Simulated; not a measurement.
# FeCo3: tests of the settings, part 2 of 2

Aim, for FeCo3: sweep the ratio of density to wavefunction cutoff, then make a cell with atoms moved and axes strained at random.

DFT PBE, scalar-relativistic, plane waves, PAW. Earlier steps stand in the parts before.

## Step 5: Ratio of density to wavefunction cutoff set to 9

Input file input.yaml:

```yaml
crystal:
  lattice:
    - [3.53570262, 0.0, 0.0]
    - [0.0, 3.53570262, 0.0]
    - [0.0, 0.0, 3.53570262]
  atoms:
    - { symbol: Fe, position: [0.0, 0.0, 0.0], spin: 2.88 }
    - { symbol: Co, position: [0.5, 0.5, 0.0], spin: 1.85 }
    - { symbol: Co, position: [0.5, 0.0, 0.5], spin: 1.85 }
    - { symbol: Co, position: [0.0, 0.5, 0.5], spin: 1.85 }
basis:
  ecutwfc: 420
  ecutrho_ratio: 9
kpoints:
  mp_grid: { grid: [12, 12, 12] }
hamiltonian:
  xc: pbe
scf:
  occupations: { method: gaussian, width: 0.1 }
output:
  forces: true
  stress: true
  eigenvalues: true
  populations: true
magnetization:
  spin_polarized: true
```

Launch:

```console
> dft run input.yaml --threads 1 --pin off --max-ram 2560MiB --backend cpu --events-out ev --progress --plain --runs-dir out
```

Log:

```text
Warning: RAYON_NUM_THREADS=1 ignored (pool sized by the plan → 1); use --threads N
Engine: dft, aarch64-unknown-linux-gnu
Pseudopotentials: kind: paw
Pseudopotential: Fe, paw, valence charge 16, recommended cutoff 420 eV (normal), Fe.paw
Pseudopotential: Co, paw, valence charge 17, recommended cutoff 420 eV (normal), Co.paw
Functional definition: PBE
  parameter kappa = 0.804
  parameter beta = 0.06672455060314922
  exchange = pbe_x(kappa = kappa, mu = beta*pi^2/3)
  correlation = pbe_c(beta = beta)
Crystal: 4 atoms, lattice volume = 44.201 Å³
Basis set: ecut = 420 eV, 847 PW (Γ), exchange–correlation on 72×72×72 points (8 copies of the dense FFT grid, shifted against one another)
Bands: 46, of which v1, the nominal top of the filled ones, is band 34 counted from 1 (33 counted from 0)
Symmetry: 48 space group operations
Space group: Pm-3m (ITA 221), of the structure as read, at distance tolerance 3.5e-5 Å
Magnetic group: BNS 221.92 (UNI 1594), of the structure as read, at distance tolerance 3.5e-5 Å
k-points: 84 of 1728
Non-local potential: Fe, projectors of the file, l = 0: 3, l = 1: 2, l = 2: 3, l = 3: 1
Non-local potential: Co, projectors of the file, l = 0: 3, l = 1: 2, l = 2: 3, l = 3: 1
PAW form: soft (Blöchl's): semilocal exchange-correlation on the pseudo side does not see the compensation charge
PAW one-centre angular grid: Fe, 590 points (default); XC on 64 Gauss nodes
PAW one-centre angular grid: Co, 590 points (default); XC on 64 Gauss nodes
Initial density: superposition of atomic densities (chi_scale 0.1, normalization cell)
Starting moments: Σ|m| = 8.43 μB on 4 of 4 sites
Initial wavefunctions: pseudopotential atomic-orbital guess
Functional: x = pbe(κ = 0.804, μ = 0.2195149727645171), c = pbe(β = 0.06672455060314922)
SCF iter   1: F=—  HF=-19857.870997 eV  |F-HF|=—  |Δ(HF+E_count)|=         —  Δρ=8.34e-2 (↑5.66e-2 ↓8.34e-2)  dr2=4.65e0  dr2_m=2.78e-1  M=7.456 μB ∫|m|=7.677 μB  β_m=0.30  ethr=3.10e-3  ⟨swp⟩=5.5  Hψ=24689  notcnv=0  defer=162
Mixer restart at iter 1: flushing history
preconditioner: auto → Kerker (q_TF=auto, 2.924 Å⁻¹)  [metal: Δε(μ)=0.005 eV  Ē_g=8.779 eV  σ=0.100 eV  W_gap=0.03  n_scr=18 (ndim 8)  ℏωp=33.0 eV  f_vac=0.000  D(μ)=4.98/eV (n_scr^D=80)]
spin=Collinear: Kerker preconditioning applied to the charge; magnetization (m = ρ↑ − ρ↓) channel mixes plain (no charge-response kernel on spin).
SCF iter   2: F=—  HF=-19856.406383 eV  |F-HF|=—  |Δ(HF+E_count)|=    1.46e0  Δρ=4.07e-2 (↑1.67e-2 ↓4.07e-2)  dr2=3.41e-1  dr2_m=2.87e-1  M=7.781 μB ∫|m|=8.075 μB  β_m=0.35  ethr=3.10e-3  ⟨swp⟩=2.3  Hψ=12538  notcnv=0  defer=773
SCF iter   3: F=—  HF=-19857.469786 eV  |F-HF|=—  |Δ(HF+E_count)|=    1.06e0  Δρ=2.08e-2 (↑2.08e-2 ↓1.59e-2)  dr2=4.00e-2  dr2_m=1.12e-1  M=7.731 μB ∫|m|=8.106 μB  β_m=0.58  ethr=5.09e-4  ⟨swp⟩=2.0  Hψ=9193  notcnv=0  defer=777
SCF iter   4: F=—  HF=-19858.584759 eV  |F-HF|=—  |Δ(HF+E_count)|=    1.11e0  Δρ=1.71e-2 (↑1.71e-2 ↓1.11e-2)  dr2=1.54e-1  dr2_m=2.17e-2  M=7.588 μB ∫|m|=8.053 μB  β_m=0.79  ethr=5.97e-5  ⟨swp⟩=2.0  Hψ=14902  notcnv=0  defer=776
SCF iter   5: F=—  HF=-19858.892053 eV  |F-HF|=—  |Δ(HF+E_count)|=   3.07e-1  Δρ=1.08e-2 (↑1.08e-2 ↓4.88e-3)  dr2=6.37e-2  dr2_m=5.44e-3  M=7.471 μB ∫|m|=7.999 μB  β_m=0.60  ethr=5.97e-5  ⟨swp⟩=2.0  Hψ=15175  notcnv=0  defer=777
SCF iter   6: F=—  HF=-19858.896493 eV  |F-HF|=—  |Δ(HF+E_count)|=   4.44e-3  Δρ=2.82e-3 (↑2.82e-3 ↓1.48e-3)  dr2=3.48e-3  dr2_m=9.62e-4  M=7.427 μB ∫|m|=7.966 μB  β_m=0.80  ethr=5.97e-5  ⟨swp⟩=2.0  Hψ=13393  notcnv=0  defer=782
SCF iter   7: F=—  HF=-19858.899827 eV  |F-HF|=—  |Δ(HF+E_count)|=   3.33e-3  Δρ=1.31e-3 (↑4.31e-4 ↓1.31e-3)  dr2=1.13e-3  dr2_m=1.15e-4  M=7.419 μB ∫|m|=7.972 μB  β_m=0.88  ethr=5.19e-6  ⟨swp⟩=2.0  Hψ=11934  notcnv=0  defer=782
SCF iter   8: F=—  HF=-19858.899720 eV  |F-HF|=—  |Δ(HF+E_count)|=   1.07e-4  Δρ=3.43e-4 (↑2.84e-4 ↓3.43e-4)  dr2=1.35e-4  dr2_m=3.20e-6  M=7.418 μB ∫|m|=7.971 μB  β_m=0.94  ethr=1.69e-6  ⟨swp⟩=1.6  Hψ=8649  notcnv=0  defer=782
SCF iter   9: F=—  HF=-19858.899753 eV  |F-HF|=—  |Δ(HF+E_count)|=   3.29e-5  Δρ=2.67e-4 (↑1.47e-4 ↓2.67e-4)  dr2=4.50e-5  dr2_m=4.69e-6  M=7.414 μB ∫|m|=7.969 μB  β_m=0.97  ethr=2.01e-7  ⟨swp⟩=2.0  Hψ=10492  notcnv=0  defer=782
SCF iter  10: F=—  HF=-19858.899758 eV  |F-HF|=—  |Δ(HF+E_count)|=   5.30e-6  Δρ=9.97e-5 (↑9.97e-5 ↓5.28e-5)  dr2=5.45e-6  dr2_m=2.47e-7  M=7.414 μB ∫|m|=7.969 μB  β_m=0.90  ethr=6.72e-8  ⟨swp⟩=1.6  Hψ=9210  notcnv=0  defer=782
SCF iter  11: F=—  HF=-19858.899757 eV  |F-HF|=—  |Δ(HF+E_count)|=   1.45e-6  Δρ=3.63e-5 (↑3.17e-5 ↓3.63e-5)  dr2=1.26e-6  dr2_m=1.05e-8  M=7.414 μB ∫|m|=7.969 μB  β_m=0.93  ethr=8.13e-9  ⟨swp⟩=2.0  Hψ=12902  notcnv=0  defer=782
SCF iter  12: F=—  HF=-19858.899757 eV  |F-HF|=—  |Δ(HF+E_count)|=   6.59e-8  Δρ=2.61e-5 (↑8.46e-6 ↓2.61e-5)  dr2=3.85e-7  dr2_m=4.20e-8  M=7.414 μB ∫|m|=7.969 μB  β_m=0.96  ethr=1.88e-9  ⟨swp⟩=2.0  Hψ=10115  notcnv=0  defer=782
SCF iter  13: F=—  HF=-19858.899757 eV  |F-HF|=—  |Δ(HF+E_count)|=   6.43e-9  Δρ=5.08e-6 (↑2.27e-6 ↓5.08e-6)  dr2=1.81e-8  dr2_m=9.70e-10  M=7.414 μB ∫|m|=7.969 μB  β_m=0.98  ethr=5.75e-10  ⟨swp⟩=1.6  Hψ=8508  notcnv=0  defer=782
SCF iter  14: F=-19858.899757 eV  HF=-19858.899757 eV  |F-HF|=9.92e-9  |Δ(HF+E_count)|=  3.57e-10  Δρ=3.42e-6 (↑1.50e-6 ↓3.42e-6)  dr2=9.81e-9  dr2_m=4.99e-10  M=7.414 μB ∫|m|=7.969 μB  ethr=2.70e-11  ⟨swp⟩=6.6  Hψ=29610  notcnv=0
SCF 1 converged in 14 iterations: F = -19858.899757 eV  dr2 = 9.81e-9
SCF converged after 14 iterations
Magnetization: 7.4141 μB (37.2071 up, 29.7929 down)
Absolute magnetization: 7.9709 μB (∫|ρ↑−ρ↓|, with the PAW one-centre terms)
Spin contamination: 0.1279 ħ² per cell (⟨S²⟩ above its minimum at these occupations)
Per-site moments (μB) at R_I (Å): [(2.614312447715198, 1.0312992107801802), (1.6792182677437435, 1.0312992107801802), (1.679218267743743, 1.0312992107801802), (1.6792182677437437, 1.0312992107801802)]
Free energy (F): -19858.899757 eV
Harris-Foulkes:  -19858.899757 eV  (|F-HF|=9.92e-9)
Internal energy: -19858.879319 eV  (E = F + TS)
E sigma→0 (E₀):  -19858.889538 eV
Entropy (-TS):   -0.020438 eV (-5.109 meV/atom)
Fermi energy:    18.579146 eV
--- Per-component energies (eV) ---
  E_band       = -950.960270
  E_kinetic    = 1710.567325
  E_local      = -10615.986494  (includes V_loc(G=0)·N_el)
  E_nonlocal   = 1582.632238
  E_hartree    = 4452.456139
  E_xc         = -594.648365
  E_vxc        = -767.010565  (∫ρ·V_xc dr)
  E_paw        = -5912.852902  (= ΣΔE_a)
  E_vpaw       = -1766.074136  (= ΣTr[D̂ρ^β])
  E_aug_tail   = -0.000087  (compensation charges beyond the density's cutoff)
  E_ewald      = -10481.047173
  E_smearing   = -0.020438  (= −TS)
  E_closure    = -0.000000  (closes the sum)
  Σ components = -19858.899757   (vs F -19858.899757, Δ=0.00e0)
--- Forces (eV/Å), atoms counted from 1 ---
  atom   1  Fe    -0.00000000    -0.00000000     0.00000000
  atom   2  Co     0.00000000     0.00000000     0.00000000
  atom   3  Co     0.00000000    -0.00000000     0.00000000
  atom   4  Co     0.00000000    -0.00000000     0.00000000
  max |Σ_I F_I| component: 4.36e-28 eV/Å
--- Stress (GPa, compression-positive) ---
        1.565230      -0.000000       0.000000
        0.000000       1.565230       0.000000
        0.000000       0.000000       1.565230
  P = ⅓ Tr σ = 1.5652 GPa (15.652 kbar)
--- Band table (eV; the first three rows and the last of 168) ---
  k-point 0 ↑: bands = ["-77.4461", "-77.3956", "-77.3956", "-69.7970", "-40.8016", "-40.8016", "-40.8016", "-40.6274", "-40.6274", "-40.6274", "-40.5881", "-40.5881", "-40.5881", "-35.8370", "-35.8370", "-35.8370", "9.6271", "13.2794", "13.2794", "13.4095", "14.0173", "14.0173", "14.0173", "15.9960", "15.9960", "15.9960", "16.9979", "16.9979", "17.7474", "17.8345", "17.8345", "18.1443", "18.1443", "18.1443", "18.3589", "18.3589", "18.3589", "21.0504", "21.0504", "21.0504", "28.0823", "28.0823", "28.1950", "33.0365", "33.0365", "33.0365"]
  k-point 1 ↑: bands = ["-77.4454", "-77.3963", "-77.3956", "-69.7970", "-40.7997", "-40.7997", "-40.7984", "-40.6279", "-40.6279", "-40.6276", "-40.5915", "-40.5893", "-40.5893", "-35.8376", "-35.8372", "-35.8372", "9.7189", "13.3086", "13.3289", "13.4494", "14.0479", "14.0527", "14.0527", "15.9584", "16.0246", "16.0246", "16.9637", "17.0108", "17.7119", "17.7902", "17.8111", "17.9678", "17.9678", "18.1444", "18.2410", "18.2410", "18.3589", "20.5878", "21.3633", "21.3633", "28.0990", "28.1654", "28.7213", "32.6911", "32.6911", "32.7604"]
  k-point 2 ↑: bands = ["-77.4432", "-77.3985", "-77.3955", "-69.7970", "-40.7945", "-40.7945", "-40.7893", "-40.6297", "-40.6297", "-40.6280", "-40.6012", "-40.5925", "-40.5925", "-35.8390", "-35.8375", "-35.8375", "9.9909", "13.3694", "13.4706", "13.5766", "14.1379", "14.1592", "14.1592", "15.8496", "16.1103", "16.1103", "16.8656", "17.0492", "17.4682", "17.4682", "17.5940", "17.6619", "17.7581", "18.0595", "18.0595", "18.1447", "18.3591", "19.5341", "22.1077", "22.1077", "28.1519", "28.2103", "30.1774", "31.6468", "31.6468", "32.0913"]
  k-point 83 ↓: bands = ["-75.3547", "-75.3547", "-75.3547", "-66.7383", "-38.8753", "-38.7564", "-38.7564", "-38.7564", "-38.5934", "-38.5934", "-38.5635", "-38.5635", "-38.5635", "-32.8545", "-32.8545", "-32.8545", "14.4056", "14.4056", "14.4056", "14.4890", "17.5671", "17.5671", "17.5671", "17.7116", "17.7116", "17.7116", "17.8666", "17.8666", "18.1759", "18.3151", "18.3151", "18.3151", "19.8396", "19.8396", "19.8396", "20.2740", "20.2740", "20.2740", "20.4084", "20.4084", "25.8898", "25.8898", "25.8898", "26.1643", "39.3889", "39.3889"]
--- Löwdin populations: 4 sites ---
  site symbol       q [e]    m [muB]
     0     Fe     15.7863     2.6604
     1     Co     16.7704     1.6713
     2     Co     16.7704     1.6713
     3     Co     16.7704     1.6713
  spilling = 0.013468 (of n_electrons = 67.000000)
```

Wall time 29 s (1 thread of Arm Neoverse V2, shared host); peak memory 0.63 GiB.

This run gives -4964.7224 eV/atom at zero smearing, pressure 1.57 GPa and no gap on the mesh. Site moments in spheres: Fe +2.61, Co +1.68 (×3) μB; cell moment 7.41 μB.

## Step 6: Summary: the ratio of density to wavefunction cutoff

ΔE: energy per atom at zero smearing, less that of the run at 9. Pressure is positive in compression.

| ratio | ΔE (meV/atom) | pressure (GPa) | cell moment (μB) | SCF cycles | CPU time |
| --- | --- | --- | --- | --- | --- |
| 2 | -9.66 | 2.52 | 7.42 | 14 | 47 s |
| 3 | -0.21 | 1.59 | 7.41 | 14 | 29 s |
| 9 | 0.00 | 1.57 | 7.41 | 14 | 29 s |

CPU times come from a shared host, so they are rough.

## Step 7: Atoms moved at random, cell strained

Input file input.yaml:

```yaml
crystal:
  lattice:
    - [3.5721540735, -0.0275255438, -0.0181245131]
    - [-0.0275255438, 3.5689489459, -0.0232513138]
    - [-0.0181245131, -0.0232513138, 3.507546981]
  atoms:
    - { symbol: Fe, position: [0.0260725471, 0.0326027914, -0.0477834004], spin: 2.88 }
    - { symbol: Co, position: [0.4579454134, 0.4883795985, -0.0513251958], spin: 1.85 }
    - { symbol: Co, position: [0.5097400828, -0.0474838799, 0.5185504739], spin: 1.85 }
    - { symbol: Co, position: [0.0107045508, 0.4478103975, 0.4990532067], spin: 1.85 }
basis:
  ecutwfc: 420
kpoints:
  mp_grid: { grid: [8, 8, 8] }
hamiltonian:
  xc: pbe
scf:
  occupations: { method: gaussian, width: 0.1 }
output:
  forces: true
  stress: true
  eigenvalues: true
  populations: true
magnetization:
  spin_polarized: true
```

Launch:

```console
> dft run input.yaml --threads 1 --pin off --max-ram 2560MiB --backend cpu --events-out ev --progress --plain --runs-dir out
```

Log (excerpt; [...] marks lines left out):

```text
Warning: RAYON_NUM_THREADS=1 ignored (pool sized by the plan → 1); use --threads N
[...]
[... 4 set-up lines as earlier in the session ...]
[...]
Crystal: 4 atoms, lattice volume = 44.711 Å³
Basis set: ecut = 420 eV, 877 PW (Γ), exchange–correlation on 48×48×48 points (8 copies of the dense FFT grid, shifted against one another)
Bands: 46, of which v1, the nominal top of the filled ones, is band 34 counted from 1 (33 counted from 0)
Symmetry: 1 space group operations
Space group: P1 (ITA 1), of the structure as read, at distance tolerance 3.5e-5 Å
Magnetic group: BNS 1.1 (UNI 1), of the structure as read, at distance tolerance 3.5e-5 Å
k-points: 260 of 512 (time reversal used)
[...]
Starting moments: Σ|m| = 8.43 μB on 4 of 4 sites
[...]
Free energy (F): -19857.975175 eV
[...]
E sigma→0 (E₀):  -19857.963202 eV
Entropy (-TS):   -0.023946 eV (-5.987 meV/atom)
Fermi energy:    18.266620 eV
[...]
--- Forces (eV/Å), atoms counted from 1 ---
  atom   1  Fe    -1.37074225    -2.25195712     1.97181905
  atom   2  Co     2.12056509     0.29819785     1.88260400
  atom   3  Co     0.28878764     0.38518718    -1.96412186
  atom   4  Co    -1.03861341     1.56854883    -1.89030622
[...]
--- Stress (GPa, compression-positive) ---
        8.656672       4.483682       2.914972
        4.483682      10.430186      -3.495910
        2.914972      -3.495913      10.417147
  P = ⅓ Tr σ = 9.8347 GPa (98.347 kbar)
--- Band table (eV; the first three rows and the last of 520) ---
[...]
--- Löwdin populations: 4 sites ---
  site symbol       q [e]    m [muB]
     0     Fe     15.8082     2.5426
     1     Co     16.7714     1.6178
     2     Co     16.7732     1.6147
     3     Co     16.7763     1.5975
  spilling = 0.012998 (of n_electrons = 67.000000)
```

It took 2.8 min on 1 thread of Arm Neoverse V2, shared host; peak memory 1 GiB.

Per atom:

| atom | moment in the atom's sphere (μB) | Löwdin electrons |
| --- | --- | --- |
| Fe1 | 2.42 | 15.81 |
| Co2 | 1.62 | 16.77 |
| Co3 | 1.62 | 16.77 |
| Co4 | 1.60 | 16.78 |

The Löwdin counts miss 0.87 of the 67 electrons, which the atomic orbitals do not span, so they are no charges.

The change: all atoms moved at random (spread 0.1 Å), cell strained at random (1 %), on a 8×8×8 mesh.

Read-out: -4964.4908 eV/atom at zero smearing, pressure 9.83 GPa, largest force 3.292 eV/Å and no gap on the mesh. Site moments in spheres: Fe +2.42, Co +1.62 (×2), Co +1.60 μB; cell moment 7.13 μB.

## Step 8: What came out

This closing draws on all 2 parts.

```
                                                                   quantity                                                                               value
ratio of density to wavefunction cutoff: within 10 and 1 meV/atom of 9 from                                                                                2; 3
                                                             displaced cell  pressure 9.8 GPa, no gap on the mesh, moments Fe +2.42, Co +1.62 (×2), Co +1.60 μB
```

For the ratio of density to wavefunction cutoff, the energy stays within 1 meV/atom of the reference from 3 on. That is measured against the best run here, which may itself be short of the limit. The settings are coarse, so take the values as rough.
